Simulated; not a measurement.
# Ionisation energy and size from Lu to Hg

How do ionisation energy and radius run along this set of elements? Each needs two runs, the species and its ion; the difference of their energies is the Δ-SCF value.

The numbers are computed with a radial shooting solver on a logarithmic mesh, Libxc functionals (Dirac Kohn-Sham, PBE, spin-unpolarised, spherical densities, finite nucleus; open shells fill j = l - 1/2 first), except any that are marked as measured or tabulated.

## Step 1: The atom as given

* species: Lu, Hf, Ta, W, Re, Os, Ir, Pt, Au, Hg
* runs: 20, each species and its next ion

## Step 2: Lu, [Xe] 4f14 5d1 6s2

Input:

```text
Z 71
configuration [Xe] 4f14 5d1 6s2
relativity Dirac
functional pbe,pbe
spin unpolarised
j_filling energy
nucleus finite rms 5.37 fm
c 137.035999084
```

## Step 3: Lu⁺, [Xe] 4f14 6s2

Changes since step 2:

```diff
@@ -1,3 +1,3 @@
 Z 71
-configuration [Xe] 4f14 5d1 6s2
+configuration [Xe] 4f14 6s2
 relativity Dirac
```

## Step 4: Hf, [Xe] 4f14 5d2 6s2

Input:

```text
Z 72
configuration [Xe] 4f14 5d2 6s2
relativity Dirac
functional pbe,pbe
spin unpolarised
j_filling energy
nucleus finite rms 5.347 fm
c 137.035999084
```

## Step 5: Hf⁺, [Xe] 4f14 5d1 6s2

Changes since step 4:

```diff
@@ -1,3 +1,3 @@
 Z 72
-configuration [Xe] 4f14 5d2 6s2
+configuration [Xe] 4f14 5d1 6s2
 relativity Dirac
```

## Step 6: Ta, [Xe] 4f14 5d3 6s2

Input:

```text
Z 73
configuration [Xe] 4f14 5d3 6s2
relativity Dirac
functional pbe,pbe
spin unpolarised
j_filling energy
nucleus finite rms 5.3507 fm
c 137.035999084
```

## Step 7: Ta⁺, [Xe] 4f14 5d3 6s1

Changes since step 6:

```diff
@@ -1,3 +1,3 @@
 Z 73
-configuration [Xe] 4f14 5d3 6s2
+configuration [Xe] 4f14 5d3 6s1
 relativity Dirac
```

## Step 8: W, [Xe] 4f14 5d4 6s2

Input:

```text
Z 74
configuration [Xe] 4f14 5d4 6s2
relativity Dirac
functional pbe,pbe
spin unpolarised
j_filling energy
nucleus finite rms 5.3658 fm
c 137.035999084
```

## Step 9: W⁺, [Xe] 4f14 5d4 6s1

Changes since step 8:

```diff
@@ -1,3 +1,3 @@
 Z 74
-configuration [Xe] 4f14 5d4 6s2
+configuration [Xe] 4f14 5d4 6s1
 relativity Dirac
```

## Step 10: Re, [Xe] 4f14 5d5 6s2

Input:

```text
Z 75
configuration [Xe] 4f14 5d5 6s2
relativity Dirac
functional pbe,pbe
spin unpolarised
j_filling energy
nucleus finite rms 5.3698 fm
c 137.035999084
```

## Step 11: Re⁺, [Xe] 4f14 5d5 6s1

Changes since step 10:

```diff
@@ -1,3 +1,3 @@
 Z 75
-configuration [Xe] 4f14 5d5 6s2
+configuration [Xe] 4f14 5d5 6s1
 relativity Dirac
```

## Step 12: Os, [Xe] 4f14 5d6 6s2

Input:

```text
Z 76
configuration [Xe] 4f14 5d6 6s2
relativity Dirac
functional pbe,pbe
spin unpolarised
j_filling energy
nucleus finite rms 5.4126 fm
c 137.035999084
```

## Step 13: Os⁺, [Xe] 4f14 5d6 6s1

Changes since step 12:

```diff
@@ -1,3 +1,3 @@
 Z 76
-configuration [Xe] 4f14 5d6 6s2
+configuration [Xe] 4f14 5d6 6s1
 relativity Dirac
```

## Step 14: Ir, [Xe] 4f14 5d7 6s2

Input:

```text
Z 77
configuration [Xe] 4f14 5d7 6s2
relativity Dirac
functional pbe,pbe
spin unpolarised
j_filling energy
nucleus finite rms 5.4032 fm
c 137.035999084
```

## Step 15: Ir⁺, [Xe] 4f14 5d7 6s1

Changes since step 14:

```diff
@@ -1,3 +1,3 @@
 Z 77
-configuration [Xe] 4f14 5d7 6s2
+configuration [Xe] 4f14 5d7 6s1
 relativity Dirac
```

## Step 16: Pt, [Xe] 4f14 5d9 6s1

Input:

```text
Z 78
configuration [Xe] 4f14 5d9 6s1
relativity Dirac
functional pbe,pbe
spin unpolarised
j_filling energy
nucleus finite rms 5.427 fm
c 137.035999084
```

## Step 17: Pt⁺, [Xe] 4f14 5d9

Changes since step 16:

```diff
@@ -1,3 +1,3 @@
 Z 78
-configuration [Xe] 4f14 5d9 6s1
+configuration [Xe] 4f14 5d9
 relativity Dirac
```

## Step 18: Au, [Xe] 4f14 5d10 6s1

Input:

```text
Z 79
configuration [Xe] 4f14 5d10 6s1
relativity Dirac
functional pbe,pbe
spin unpolarised
j_filling energy
nucleus finite rms 5.4371 fm
c 137.035999084
```

## Step 19: Au⁺, [Xe] 4f14 5d10

Changes since step 18:

```diff
@@ -1,3 +1,3 @@
 Z 79
-configuration [Xe] 4f14 5d10 6s1
+configuration [Xe] 4f14 5d10
 relativity Dirac
```

## Step 20: Hg, [Hg]

Input:

```text
Z 80
configuration [Hg]
relativity Dirac
functional pbe,pbe
spin unpolarised
j_filling energy
nucleus finite rms 5.4648 fm
c 137.035999084
```

## Step 21: Hg⁺, [Xe] 4f14 5d10 6s1

Changes since step 20:

```diff
@@ -1,3 +1,3 @@
 Z 80
-configuration [Hg]
+configuration [Xe] 4f14 5d10 6s1
 relativity Dirac
```

**Question.** What will these runs give? Wanted: for each run, species; configuration; Δ-SCF; NIST; −ε(HOMO); its level; widest level; its <r>.

As calculated:

```csv
species,configuration,Δ-SCF (eV),NIST (eV),−ε(HOMO) (eV),its level,widest level,its <r> (bohr)
Lu,[Xe] 4f14 5d1 6s2,5.449,5.426 (exp.),1.867,5d3/2,6s1/2,3.66
Hf,[Xe] 4f14 5d2 6s2,6.697,6.825 (exp.),2.821,5d3/2,6s1/2,3.47
Ta,[Xe] 4f14 5d3 6s2,8.368,7.550 (exp.),3.740,5d3/2,6s1/2,3.32
W,[Xe] 4f14 5d4 6s2,8.763,7.864 (exp.),4.648,5d3/2,6s1/2,3.20
Re,[Xe] 4f14 5d5 6s2,9.157,7.834 (exp.),4.808,5d5/2,6s1/2,3.09
Os,[Xe] 4f14 5d6 6s2,9.510,8.438 (exp.),5.675,5d5/2,6s1/2,2.99
Ir,[Xe] 4f14 5d7 6s2,9.833,8.967 (exp.),6.292,6s1/2,6s1/2,2.91
Pt,[Xe] 4f14 5d9 6s1,9.187,8.959 (exp.),5.603,5d5/2,6s1/2,2.94
Au,[Xe] 4f14 5d10 6s1,9.420,9.226 (exp.),5.775,6s1/2,6s1/2,2.87
Hg,[Hg],10.694,10.438 (exp.),6.823,6s1/2,6s1/2,2.70
```

Reference values: NIST Atomic Spectra Database (exp. measured, semi-emp. semi-empirical, theory a theoretical value adopted there). By these runs, which need not match the measured order, Hg holds its electron most tightly (10.694 eV) and Lu least (5.449 eV); the widest outer orbital is the 6s1/2 of Lu. The Δ-SCF values miss the measured or semi-empirical entries by +6.7 % in the signed mean; the largest miss is +16.9 % (Re). For Lu, Hf, Ta, W, Re, Os, Pt the highest level isn't the widest one, so −ε(HOMO) and <r> belong to different orbitals, and Δ-SCF follows the ion's typed configuration. Spin polarisation and multiplet splitting are left out, so open shells lie too high by an amount that depends on their filling.

**Sources of the measured values.**

NIST Atomic Spectra Database reports: ionisation energy of Lu 5.42587 eV; ionisation energy of Hf 6.82507 eV; ionisation energy of Ta 7.54957 eV; ionisation energy of W 7.86403 eV; ionisation energy of Re 7.83352 eV; ionisation energy of Os 8.43823 eV; ionisation energy of Ir 8.96702 eV; ionisation energy of Pt 8.95883 eV.

Time and hardware: 20 timed runs behind this took 0.2 to 0.26 s of wall time each (median 0.22 s), on one thread (processor not recorded).
